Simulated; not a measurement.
# BPd2: other elements on the same sites

Aim: put other elements on the sites of BPd2 (B → In), relax each crystal within the symmetry of the start, and see how size, gap and stability follow.

Program: an electronic-structure code. Level of theory: DFT r2SCAN, scalar-relativistic, plane waves, PAW. These are calculated values, not measurements.

1 further run of the same task is left out (set aside as unsound or not needed).

### 1 The starting structure

Symmetry: Pnnm, No. 58, orthorhombic system. Conventional cell: a = 4.707 Å, b = 5.138 Å, c = 3.147 Å, α = 90.00°, β = 90.00°, γ = 90.00°. Around B (site symmetry 2/m) lie 6 Pd at 2.11 to 2.14 Å. Around Pd (site symmetry m) lie 3 B at 2.11 to 2.14 Å.

Coordinates:

```xyz
6
Lattice="4.7072 0.0000 0.0000 0.0000 5.1383 0.0000 0.0000 0.0000 3.1471" Properties=species:S:1:pos:R:3 pbc="T T T"
B     0.0000    0.0000    0.0000
B     2.3536    2.5691    1.5735
Pd    1.2005    1.7662    0.0000
Pd    3.5067    3.3721    0.0000
Pd    3.5541    0.8029    1.5735
Pd    1.1531    4.3353    1.5735
```

This cell was relaxed beforehand with the same method: volume 12.69 Å³/atom, gap on the mesh none (metal).

### 2 The substitution B → In

The start of InPd2: fractional positions of relaxed BPd2, cell scaled by 1.105, a guess from tabulated radii.

### 3 A first look at the start (InPd2)

File input.yaml:

```yaml
crystal:
  lattice:
    - [5.2007166227, 0.0, 0.0]
    - [0.0, 5.6769765064, 0.0]
    - [0.0, 0.0, 3.4770019013]
  atoms:
    - { symbol: In, position: [0.0, 0.0, 0.0] }
    - { symbol: In, position: [0.5, 0.5, 0.5] }
    - { symbol: Pd, position: [0.2550406079, 0.3437342738, 0.0] }
    - { symbol: Pd, position: [0.7449593921, 0.6562657262, 0.0] }
    - { symbol: Pd, position: [0.7550406079, 0.1562657262, 0.5] }
    - { symbol: Pd, position: [0.2449593921, 0.8437342738, 0.5] }
basis:
  ecutwfc: 500
kpoints:
  mp_grid: { grid: [4, 4, 6] }
hamiltonian:
  xc: r2scan
scf:
  occupations: { method: gaussian, width: 0.1 }
output:
  forces: true
  stress: true
  eigenvalues: true
```

Command:

```console
$ dft run input.yaml --threads 1 --pin off --max-ram 2560MiB --backend cpu --events-out ev --progress --plain --runs-dir out
```

Log:

```text
[... 36 lines left out ...]
SCF 1 converged in 8 iterations: F = -39162.114919 eV  dr2 = 5.19e-8
SCF converged after 8 iterations
Free energy (F): -39162.114919 eV
Harris-Foulkes:  -39162.114919 eV  (|F-HF|=8.72e-9)
Internal energy: -39162.099637 eV  (E = F + TS)
E sigma→0 (E₀):  -39162.107278 eV
Entropy (-TS):   -0.015282 eV (-2.547 meV/atom)
Fermi energy:    16.580875 eV
--- Per-component energies (eV) ---
  E_band       = -777.571260
  E_kinetic    = 2588.903382
  E_local      = -10701.930953  (includes V_loc(G=0)·N_el)
  E_nonlocal   = 1615.484262
  E_hartree    = 4412.253642
  E_xc         = -1055.448290
  E_vxc        = -1161.350502  (∫ρ·V_xc dr)
  E_paw        = -23464.641413  (= ΣΔE_a)
  E_vpaw       = -2028.009576  (= ΣTr[D̂ρ^β])
  E_aug_tail   = 0.000447  (compensation charges beyond the density's cutoff)
  E_vtau       = 84.829498  (kinetic-family band-sum trace: ∫τ·v_τ [+ j·A + Jᵃ·Aᵃ] dr)
  E_ewald      = -12556.843460
  E_core_change = 0.122745  (= ΣΔE_core)
  E_smearing   = -0.015282  (= −TS)
  E_closure    = -0.000000  (closes the sum)
  Σ components = -39162.114919   (vs F -39162.114919, Δ=0.00e0)
--- Forces (eV/Å), atoms counted from 1 ---
  atom   1  In    -0.00000000     0.00000000     0.00000000
  atom   2  In     0.00000000     0.00000000     0.00000000
  atom   3  Pd    -2.31234922     0.09994534     0.00000000
  atom   4  Pd     2.31234922    -0.09994534     0.00000000
  atom   5  Pd    -2.31234922    -0.09994534    -0.00000000
  atom   6  Pd     2.31234922     0.09994534     0.00000000
  max |Σ_I F_I| component: 1.33e-15 eV/Å
--- Stress (GPa, compression-positive) ---
       37.735648       0.000000      -0.000000
        0.000000      40.780895       0.000000
       -0.000000       0.000000      52.832403
  P = ⅓ Tr σ = 43.7830 GPa (437.830 kbar)
--- Band table (eV; the first three rows and the last of 36) ---
  k-point 0: bands = ["-70.1890", "-70.1839", "-70.1820", "-70.1817", "-35.4360", "-35.3997", "-35.3762", "-35.3712", "-35.2286", "-35.2223", "-35.2209", "-35.2047", "-34.9326", "-34.8974", "-34.8956", "-34.8932", "0.8073", "0.9856", "1.0065", "1.1401", "1.1636", "1.2152", "1.3714", "1.3811", "1.3951", "1.4149", "7.0219", "9.9601", "11.1042", "11.4567", "11.7895", "12.2758", "12.6398", "13.0225", "13.0599", "13.3038", "13.4166", "13.5561", "13.6389", "13.6617", "13.9842", "14.0068", "14.0651", "14.2448", "14.5545", "14.6835", "14.7811", "14.8910", "16.2307", "17.4284", "17.9428", "20.0384", "20.8958", "20.9067", "23.3943", "24.2550", "27.9000", "28.1543", "28.1677"]
  k-point 1: bands = ["-70.1882", "-70.1838", "-70.1821", "-70.1819", "-35.4316", "-35.4000", "-35.3770", "-35.3727", "-35.2327", "-35.2237", "-35.2223", "-35.2122", "-34.9297", "-34.8976", "-34.8971", "-34.8934", "0.8642", "1.0000", "1.0185", "1.1388", "1.2430", "1.2690", "1.3421", "1.3767", "1.3806", "1.3876", "7.3735", "9.9728", "11.4459", "11.6457", "11.7880", "12.3734", "12.7201", "12.8115", "13.0263", "13.2120", "13.3042", "13.3864", "13.6023", "13.6993", "13.7815", "14.0301", "14.1251", "14.3909", "14.4665", "14.5128", "14.5355", "15.2551", "16.4803", "18.0614", "18.1082", "19.0572", "20.5200", "21.4117", "23.7815", "24.0993", "24.6874", "25.7176", "26.5845"]
  k-point 2: bands = ["-70.1863", "-70.1838", "-70.1823", "-70.1822", "-35.4208", "-35.4024", "-35.3783", "-35.3756", "-35.2398", "-35.2281", "-35.2265", "-35.2255", "-34.9221", "-34.9036", "-34.8964", "-34.8942", "0.9784", "1.0375", "1.0493", "1.1223", "1.2817", "1.3056", "1.3559", "1.3678", "1.4017", "1.4144", "8.3142", "9.8640", "11.4389", "12.2115", "12.2589", "12.3562", "12.5127", "12.8949", "12.9196", "12.9732", "13.1159", "13.1831", "13.3678", "13.7842", "13.8841", "14.0921", "14.1623", "14.3333", "14.3723", "14.3915", "14.7473", "16.0271", "16.6554", "17.0999", "18.5244", "19.6411", "20.9233", "20.9963", "21.1608", "23.9580", "24.0216", "24.3738", "24.5866"]
  k-point 35: bands = ["-70.1835", "-70.1835", "-70.1835", "-70.1835", "-35.4120", "-35.4120", "-35.3770", "-35.3770", "-35.2363", "-35.2363", "-35.2302", "-35.2302", "-34.9134", "-34.9134", "-34.8934", "-34.8934", "1.0644", "1.0644", "1.0749", "1.0749", "1.2558", "1.2558", "1.3611", "1.3611", "1.4854", "1.4854", "9.2041", "9.2041", "11.9669", "11.9669", "12.4752", "12.4752", "12.6069", "12.6069", "13.1005", "13.1005", "13.3758", "13.3758", "14.0328", "14.0328", "14.1516", "14.1516", "14.3293", "14.3293", "14.4701", "14.4701", "15.1434", "15.1434", "16.1052", "16.1052", "17.7943", "17.7943", "18.4047", "18.4047", "24.9056", "24.9056", "26.2425", "26.2425", "27.0491"]
```

Wall time 25 s (1 thread of Arm Neoverse V2, shared host); peak memory 0.67 GiB.

From the probe: pressure 43.8 GPa, largest force 2.31 eV/Å, gap on this mesh none (metal). With stress or forces this large, a rough relaxation on a coarse mesh goes ahead of the careful one.

### 4 Rough relaxation on the coarse mesh (InPd2)

input.yaml: that of step 3 with these lines changed.

```diff
@@ -24 +24,6 @@
   eigenvalues: true
+relax:
+  adjacent_minimum: "off"
+  f_tol: 0.05
+  max_steps: 60
+  cell: { stress_tol: 0.5 }
```

Command:

```console
$ dft run input.yaml --threads 1 --pin off --max-ram 2560MiB --backend cpu --events-out ev --progress --plain --runs-dir out
```

Log:

```text
Warning: RAYON_NUM_THREADS=1 ignored (pool sized by the plan → 1); use --threads N
Engine: dft, aarch64-unknown-linux-gnu
Pseudopotentials: kind: paw
Pseudopotential: In, paw, valence charge 13, recommended cutoff 500 eV (meta_gga), In.paw
Pseudopotential: Pd, paw, valence charge 18, recommended cutoff 500 eV (meta_gga), Pd.paw
Functional definition: r2SCAN
  parameter k0 = 0.174
  parameter k1 = 0.065
  parameter a1 = 4.9479
  exchange = r2scan_x(k0 = k0, k1 = k1, a1 = a1)
  correlation = r2scan_c
Crystal: 6 atoms, lattice volume = 102.656 Å³
Basis set: ecut = 500 eV, 2607 PW (Γ), exchange–correlation on 160×180×108 points (64 copies of the dense FFT grid, shifted against one another)
Bands: 59, of which v1, the nominal top of the filled ones, is band 49 counted from 1 (48 counted from 0)
Symmetry: 8 space group operations
Space group: Pnnm (ITA 58), of the structure as read, at distance tolerance 4.7e-5 Å
k-points: 36 of 96
Non-local potential: In, projectors of the file, l = 0: 2, l = 1: 2, l = 2: 2, l = 3: 2
Non-local potential: Pd, projectors of the file, l = 0: 2, l = 1: 2, l = 2: 2, l = 3: 1
PAW form: soft (Blöchl's): semilocal exchange-correlation on the pseudo side does not see the compensation charge
PAW frozen core: In, regenerated for the run's functional (the file was generated under x = pbe(κ = 0.804, μ = 0.2195149727645171), c = pbe(β = 0.06672455060314922))
PAW frozen core: Pd, regenerated for the run's functional (the file was generated under x = pbe(κ = 0.804, μ = 0.2195149727645171), c = pbe(β = 0.06672455060314922))
PAW one-centre angular grid: In, 590 points (default); XC on 289 of its mesh's 2783 points in the sphere
PAW one-centre angular grid: Pd, 590 points (default); XC on 160 Gauss nodes
Initial density: superposition of atomic densities (neutral atoms: chi_scale 0, normalization atom), corrected by the library's trained network
Initial wavefunctions: pseudopotential atomic-orbital guess
Functional: x = r2scan, c = r2scan; τ floored in thin density (d = 2e-4 eV/Å³)
SCF iter   1: F=—  HF=-39162.103263 eV  |F-HF|=—  |Δ(HF+E_count)|=         —  Δρ=1.49e-2  dr2=2.01e-1  dr2_τ=9.11e-2  ethr=1.77e-3  ⟨swp⟩=5.9  Hψ=7858  notcnv=0  defer=43
preconditioner: auto → Kerker (q_TF=auto, 2.707 Å⁻¹)  [metal: Δε(μ)=0.042 eV  Ē_g=12.801 eV  σ=0.100 eV  W_gap=0.23  n_scr=38 (ndim 8)  ℏωp=29.8 eV  f_vac=0.003  D(μ)=2.99/eV (n_scr^D=20)]
SCF iter   2: F=—  HF=-39162.116893 eV  |F-HF|=—  |Δ(HF+E_count)|=   1.36e-2  Δρ=7.04e-3  dr2=2.78e-2  dr2_τ=3.44e-3  ethr=2.05e-4  ⟨swp⟩=2.1  Hψ=3052  notcnv=0  defer=92
SCF iter   3: F=—  HF=-39162.115296 eV  |F-HF|=—  |Δ(HF+E_count)|=   1.60e-3  Δρ=2.39e-3  dr2=5.69e-3  dr2_τ=3.08e-4  ethr=2.84e-5  ⟨swp⟩=1.8  Hψ=2953  notcnv=0  defer=92
SCF iter   4: F=—  HF=-39162.114686 eV  |F-HF|=—  |Δ(HF+E_count)|=   6.10e-4  Δρ=5.83e-4  dr2=2.25e-4  dr2_τ=2.75e-5  ethr=5.81e-6  ⟨swp⟩=2.0  Hψ=2740  notcnv=0  defer=92
SCF iter   5: F=—  HF=-39162.114881 eV  |F-HF|=—  |Δ(HF+E_count)|=   1.95e-4  Δρ=1.62e-4  dr2=2.62e-5  dr2_τ=1.30e-6  ethr=2.29e-7  ⟨swp⟩=2.0  Hψ=2776  notcnv=0  defer=92
SCF iter   6: F=—  HF=-39162.114917 eV  |F-HF|=—  |Δ(HF+E_count)|=   3.54e-5  Δρ=5.89e-5  dr2=4.35e-6  dr2_τ=1.28e-7  ethr=2.67e-8  ⟨swp⟩=2.0  Hψ=2935  notcnv=0  defer=92
SCF iter   7: F=—  HF=-39162.114919 eV  |F-HF|=—  |Δ(HF+E_count)|=   2.23e-6  Δρ=1.67e-5  dr2=3.52e-7  dr2_τ=1.11e-8  ethr=4.44e-9  ⟨swp⟩=2.0  Hψ=3032  notcnv=0  defer=92
SCF iter   8: F=-39162.114919 eV  HF=-39162.114919 eV  |F-HF|=8.75e-9  |Δ(HF+E_count)|=   1.49e-7  Δρ=6.58e-6  dr2=5.18e-8  dr2_τ=1.22e-9  ethr=1.02e-10  ⟨swp⟩=10.2  Hψ=9786  notcnv=0
SCF 1 converged in 8 iterations: F = -39162.114919 eV  dr2 = 5.18e-8
relax step   1: F+E_penalty+E_count = -39162.11491930 eV  Δ(F+E_penalty+E_count) = +0.000e0 eV  max|allowed force component| = 2.312e0 eV/Å  Δτ_max = 0.0000 Å  P = +43.783 GPa  Ω = 102.656 Å³  (8 SCF iters, dr2 threshold 1.00e-7 eV, accepted)
[... from here on, the SCF cycles and remarks between the steps are left out ...]
relax step   2: F+E_penalty+E_count = -39164.91471812 eV  Δ(F+E_penalty+E_count) = -2.800e0 eV  max|allowed force component| = 9.988e-1 eV/Å  Δτ_max = 0.0662 Å  P = +14.871 GPa  Ω = 116.132 Å³  energy of the carried Pulay correction = -1.502e-2 eV  (9 SCF iters, dr2 threshold 6.00e-7 eV, accepted)
relax step   3: F+E_penalty+E_count = -39166.07447022 eV  Δ(F+E_penalty+E_count) = -1.160e0 eV  max|allowed force component| = 5.803e-1 eV/Å  Δτ_max = 0.1949 Å  P = +4.695 GPa  Ω = 121.028 Å³  energy of the carried Pulay correction = -2.003e-2 eV  (10 SCF iters, dr2 threshold 6.00e-7 eV, accepted)
relax step   4: F+E_penalty+E_count = -39165.90023941 eV  Δ(F+E_penalty+E_count) = +1.742e-1 eV  max|allowed force component| = 1.706e0 eV/Å  Δτ_max = 0.1989 Å  P = +4.674 GPa  Ω = 121.954 Å³  energy of the carried Pulay correction = -2.095e-2 eV  (10 SCF iters, dr2 threshold 6.00e-7 eV, rejected (line search))
relax step   5: F+E_penalty+E_count = -39166.26871147 eV  Δ(F+E_penalty+E_count) = -1.942e-1 eV  max|allowed force component| = 2.904e-1 eV/Å  Δτ_max = 0.0663 Å  P = +1.666 GPa  Ω = 123.565 Å³  energy of the carried Pulay correction = -2.254e-2 eV  (11 SCF iters, accepted)
relax step   6: F+E_penalty+E_count = -39166.33697430 eV  Δ(F+E_penalty+E_count) = -6.826e-2 eV  max|allowed force component| = 1.751e-1 eV/Å  Δτ_max = 0.0690 Å  P = -0.269 GPa  Ω = 125.499 Å³  energy of the carried Pulay correction = -2.442e-2 eV  (8 SCF iters, dr2 threshold 6.00e-7 eV, accepted)
relax step   7: F+E_penalty+E_count = -39166.46778359 eV  Δ(F+E_penalty+E_count) = -1.308e-1 eV  max|allowed force component| = 3.682e-1 eV/Å  Δτ_max = 0.0711 Å  P = -1.707 GPa  Ω = 126.496 Å³  energy of the carried Pulay correction = -2.538e-2 eV  (8 SCF iters, dr2 threshold 6.00e-7 eV, accepted)
relax step   8: F+E_penalty+E_count = -39166.80819432 eV  Δ(F+E_penalty+E_count) = -3.404e-1 eV  max|allowed force component| = 3.414e-1 eV/Å  Δτ_max = 0.0931 Å  P = -3.363 GPa  Ω = 126.557 Å³  energy of the carried Pulay correction = -2.543e-2 eV  (7 SCF iters, dr2 threshold 6.00e-7 eV, accepted)
relax step   9: F+E_penalty+E_count = -39167.29669884 eV  Δ(F+E_penalty+E_count) = -4.885e-1 eV  max|allowed force component| = 4.359e-1 eV/Å  Δτ_max = 0.1123 Å  P = -4.904 GPa  Ω = 125.905 Å³  energy of the carried Pulay correction = -2.481e-2 eV  (8 SCF iters, dr2 threshold 6.00e-7 eV, accepted)
relax step  10: F+E_penalty+E_count = -39167.84119093 eV  Δ(F+E_penalty+E_count) = -5.445e-1 eV  max|allowed force component| = 5.326e-1 eV/Å  Δτ_max = 0.1050 Å  P = -5.200 GPa  Ω = 123.178 Å³  energy of the carried Pulay correction = -2.216e-2 eV  (8 SCF iters, dr2 threshold 6.00e-7 eV, accepted)
relax step  11: F+E_penalty+E_count = -39168.32399372 eV  Δ(F+E_penalty+E_count) = -4.828e-1 eV  max|allowed force component| = 4.702e-1 eV/Å  Δτ_max = 0.1178 Å  P = -3.696 GPa  Ω = 119.634 Å³  energy of the carried Pulay correction = -1.862e-2 eV  (8 SCF iters, dr2 threshold 6.00e-7 eV, accepted)
relax step  12: F+E_penalty+E_count = -39168.55617642 eV  Δ(F+E_penalty+E_count) = -2.322e-1 eV  max|allowed force component| = 7.799e-2 eV/Å  Δτ_max = 0.1500 Å  P = +0.243 GPa  Ω = 114.679 Å³  energy of the carried Pulay correction = -1.349e-2 eV  (8 SCF iters, dr2 threshold 6.00e-7 eV, accepted)
relax step  13: F+E_penalty+E_count = -39168.55921885 eV  Δ(F+E_penalty+E_count) = -3.042e-3 eV  max|allowed force component| = 1.307e-2 eV/Å  Δτ_max = 0.0194 Å  P = +0.105 GPa  Ω = 114.613 Å³  energy of the carried Pulay correction = -1.342e-2 eV  (8 SCF iters, dr2 threshold 6.00e-7 eV, accepted)
relax step  14: F+E_penalty+E_count = -39168.55800517 eV  Δ(F+E_penalty+E_count) = +1.214e-3 eV  max|allowed force component| = 7.439e-2 eV/Å  Δτ_max = 0.0257 Å  P = -0.165 GPa  Ω = 114.448 Å³  energy of the carried Pulay correction = -1.324e-2 eV  (9 SCF iters, rejected (line search))
relax step  15: F+E_penalty+E_count = -39168.55990609 eV  Δ(F+E_penalty+E_count) = -6.872e-4 eV  max|allowed force component| = 1.069e-2 eV/Å  Δτ_max = 0.0087 Å  P = -0.092 GPa  Ω = 114.623 Å³  energy of the carried Pulay correction = -1.343e-2 eV  (8 SCF iters, accepted)
relax step  16: F+E_penalty+E_count = -39168.60888270 eV  Δ(F+E_penalty+E_count) = -4.898e-2 eV  max|allowed force component| = 7.974e-3 eV/Å  Δτ_max = 0.0000 Å  P = +0.252 GPa  Ω = 114.623 Å³  stress off target by 1.00e0 GPa  SCF on the basis re-selected at this cell (its energy is not comparable with the rows above)  (6 SCF iters)
relax step  17: F+E_penalty+E_count = -39168.61937908 eV  Δ(F+E_penalty+E_count) = -1.050e-2 eV  max|allowed force component| = 5.529e-3 eV/Å  Δτ_max = 0.0088 Å  P = +0.058 GPa  Ω = 114.571 Å³  energy of the carried Pulay correction = +8.381e-5 eV  (7 SCF iters, dr2 threshold 6.00e-7 eV, accepted)
relax step  18: F+E_penalty+E_count = -39168.64035915 eV  Δ(F+E_penalty+E_count) = -2.098e-2 eV  max|allowed force component| = 3.550e-2 eV/Å  Δτ_max = 0.0251 Å  P = +0.036 GPa  Ω = 113.963 Å³  energy of the carried Pulay correction = +7.020e-4 eV  (9 SCF iters, accepted)
relax step  19: F+E_penalty+E_count = -39168.71316266 eV  Δ(F+E_penalty+E_count) = -7.280e-2 eV  max|allowed force component| = 1.024e-1 eV/Å  Δτ_max = 0.0360 Å  P = -0.211 GPa  Ω = 112.720 Å³  energy of the carried Pulay correction = +1.927e-3 eV  (8 SCF iters, dr2 threshold 6.00e-7 eV, accepted)
relax step  20: F+E_penalty+E_count = -39168.82709939 eV  Δ(F+E_penalty+E_count) = -1.139e-1 eV  max|allowed force component| = 1.143e-1 eV/Å  Δτ_max = 0.0329 Å  P = -0.502 GPa  Ω = 110.995 Å³  energy of the carried Pulay correction = +3.558e-3 eV  (10 SCF iters, dr2 threshold 6.00e-7 eV, accepted)
relax step  21: F+E_penalty+E_count = -39168.95896736 eV  Δ(F+E_penalty+E_count) = -1.319e-1 eV  max|allowed force component| = 8.489e-2 eV/Å  Δτ_max = 0.0284 Å  P = -0.586 GPa  Ω = 108.699 Å³  energy of the carried Pulay correction = +5.655e-3 eV  (7 SCF iters, dr2 threshold 6.00e-7 eV, accepted)
relax step  22: F+E_penalty+E_count = -39169.06068259 eV  Δ(F+E_penalty+E_count) = -1.017e-1 eV  max|allowed force component| = 1.445e-2 eV/Å  Δτ_max = 0.0258 Å  P = +0.162 GPa  Ω = 105.741 Å³  energy of the carried Pulay correction = +8.226e-3 eV  (7 SCF iters, dr2 threshold 6.00e-7 eV, accepted)
relax step  23: F+E_penalty+E_count = -39169.08313565 eV  Δ(F+E_penalty+E_count) = -2.245e-2 eV  max|allowed force component| = 5.251e-2 eV/Å  Δτ_max = 0.0139 Å  P = -0.208 GPa  Ω = 104.904 Å³  energy of the carried Pulay correction = +8.947e-3 eV  (7 SCF iters, dr2 threshold 6.00e-7 eV, accepted)
relax step  24: F+E_penalty+E_count = -39168.86761952 eV  Δ(F+E_penalty+E_count) = +2.155e-1 eV  max|allowed force component| = 8.794e-1 eV/Å  Δτ_max = 0.0900 Å  P = +3.062 GPa  Ω = 100.718 Å³  energy of the carried Pulay correction = +1.234e-2 eV  (8 SCF iters, dr2 threshold 6.00e-7 eV, rejected (line search))
relax step  25: F+E_penalty+E_count = -39169.08699797 eV  Δ(F+E_penalty+E_count) = -3.862e-3 eV  max|allowed force component| = 5.858e-2 eV/Å  Δτ_max = 0.0052 Å  P = -0.145 GPa  Ω = 104.475 Å³  energy of the carried Pulay correction = +9.310e-3 eV  (10 SCF iters, accepted)
relax step  26: F+E_penalty+E_count = -39169.08815917 eV  Δ(F+E_penalty+E_count) = -1.161e-3 eV  max|allowed force component| = 1.882e-2 eV/Å  Δτ_max = 0.0083 Å  P = -0.007 GPa  Ω = 104.170 Å³  energy of the carried Pulay correction = +9.561e-3 eV  (7 SCF iters, dr2 threshold 2.14e-7 eV, accepted)
Basis set: ecut = 500 eV, 2657 PW (Γ), exchange–correlation on 240×144×96 points (64 copies of the dense FFT grid, shifted against one another)
iter 1 solved again at ethr=9.66e-8 eV; its pass at ethr=3.10e-3 eV (dr2=9.47e-5 eV) is discarded
SCF iter   1: F=—  HF=-39169.094783 eV  |F-HF|=—  |Δ(HF+E_count)|=         —  Δρ=8.18e-4  dr2=8.84e-5  dr2_τ=6.19e-4  ethr=9.66e-8  ⟨swp⟩=3.0  Hψ=13356  notcnv=0
preconditioner: auto → Kerker (q_TF=auto, 2.701 Å⁻¹)  [metal: Δε(μ)=0.070 eV  Ē_g=12.109 eV  σ=0.100 eV  W_gap=0.38  n_scr=40 (ndim 8)  ℏωp=29.6 eV  f_vac=0.000  D(μ)=1.02/eV (n_scr^D=2)]
SCF iter   2: F=—  HF=-39169.095176 eV  |F-HF|=—  |Δ(HF+E_count)|=   3.93e-4  Δρ=4.01e-4  dr2=2.08e-5  dr2_τ=3.46e-5  ethr=9.02e-8  ⟨swp⟩=2.0  Hψ=3080  notcnv=0
SCF iter   3: F=—  HF=-39169.095314 eV  |F-HF|=—  |Δ(HF+E_count)|=   1.38e-4  Δρ=5.70e-5  dr2=1.13e-6  dr2_τ=9.01e-7  ethr=2.12e-8  ⟨swp⟩=2.0  Hψ=3719  notcnv=0
Step cancelled. What follows is not a result of the run: it is the report of the last solve that finished, which converged after 7 SCF iterations.
Free energy (F): -39169.088159 eV
Harris-Foulkes:  -39169.088159 eV  (|F-HF|=8.39e-9)
Internal energy: -39169.083074 eV  (E = F + TS)
E sigma→0 (E₀):  -39169.085617 eV
Entropy (-TS):   -0.005085 eV (-0.847 meV/atom)
Fermi energy:    16.282932 eV
--- Per-component energies (eV) ---
  E_band       = -765.850538
  E_kinetic    = 2554.892064
  E_local      = -10075.355754  (includes V_loc(G=0)·N_el)
  E_nonlocal   = 1608.187602
  E_hartree    = 4115.703556
  E_xc         = -1044.768024
  E_vxc        = -1146.758609  (∫ρ·V_xc dr)
  E_paw        = -23460.765637  (= ΣΔE_a)
  E_vpaw       = -2022.230739  (= ΣTr[D̂ρ^β])
  E_aug_tail   = 0.000525  (compensation charges beyond the density's cutoff)
  E_vtau       = 84.007757  (kinetic-family band-sum trace: ∫τ·v_τ [+ j·A + Jᵃ·Aᵃ] dr)
  E_ewald      = -12867.100151
  E_core_change = 0.122745  (= ΣΔE_core)
  E_smearing   = -0.005085  (= −TS)
  E_closure    = 0.000000  (closes the sum)
  Σ components = -39169.088159   (vs F -39169.088159, Δ=0.00e0)
--- Forces (eV/Å), atoms counted from 1 ---
  atom   1  In    -0.00000000    -0.00000000     0.00000000
  atom   2  In     0.00000000    -0.00000000     0.00000000
  atom   3  Pd     0.01881932    -0.00003969     0.00000000
  atom   4  Pd    -0.01881932     0.00003969    -0.00000000
  atom   5  Pd     0.01881932     0.00003969     0.00000000
  atom   6  Pd    -0.01881932    -0.00003969    -0.00000000
  max |Σ_I F_I| component: 2.76e-30 eV/Å
--- Stress (GPa, compression-positive) ---
       -0.207596       0.000000       0.000000
        0.000000      -0.152645      -0.000000
        0.000000      -0.000000      -0.055083
  P = ⅓ Tr σ = -0.1384 GPa (-1.384 kbar)
--- Band table (eV; the first three rows and the last of 36) ---
  k-point 0: bands = ["-70.1554", "-70.1501", "-70.1363", "-70.1310", "-35.1695", "-35.1629", "-35.1501", "-35.1495", "-35.0790", "-35.0783", "-35.0083", "-35.0017", "-34.9828", "-34.9772", "-34.9309", "-34.9254", "0.8576", "0.8726", "1.3261", "1.3392", "1.3546", "1.3700", "1.4677", "1.4740", "1.5174", "1.5255", "7.0784", "8.8826", "10.7117", "11.7127", "11.7867", "12.1845", "12.5367", "13.2243", "13.3035", "13.3353", "13.5823", "13.6169", "13.7836", "13.8258", "13.9257", "13.9570", "14.0446", "14.2245", "14.6543", "14.7384", "14.7793", "15.3391", "15.5309", "15.6048", "19.4850", "20.1964", "20.4918", "20.7747", "21.5110", "23.2726", "23.7104", "25.0725", "28.3953"]
[... 3 lines left out ...]
End of that report.
Error: SIGTERM received: cancelled by the caller after 3 completed SCF iterations
```

It took 13 min on 1 thread of Arm Neoverse V2, shared host.


[end of part 1 of 2]
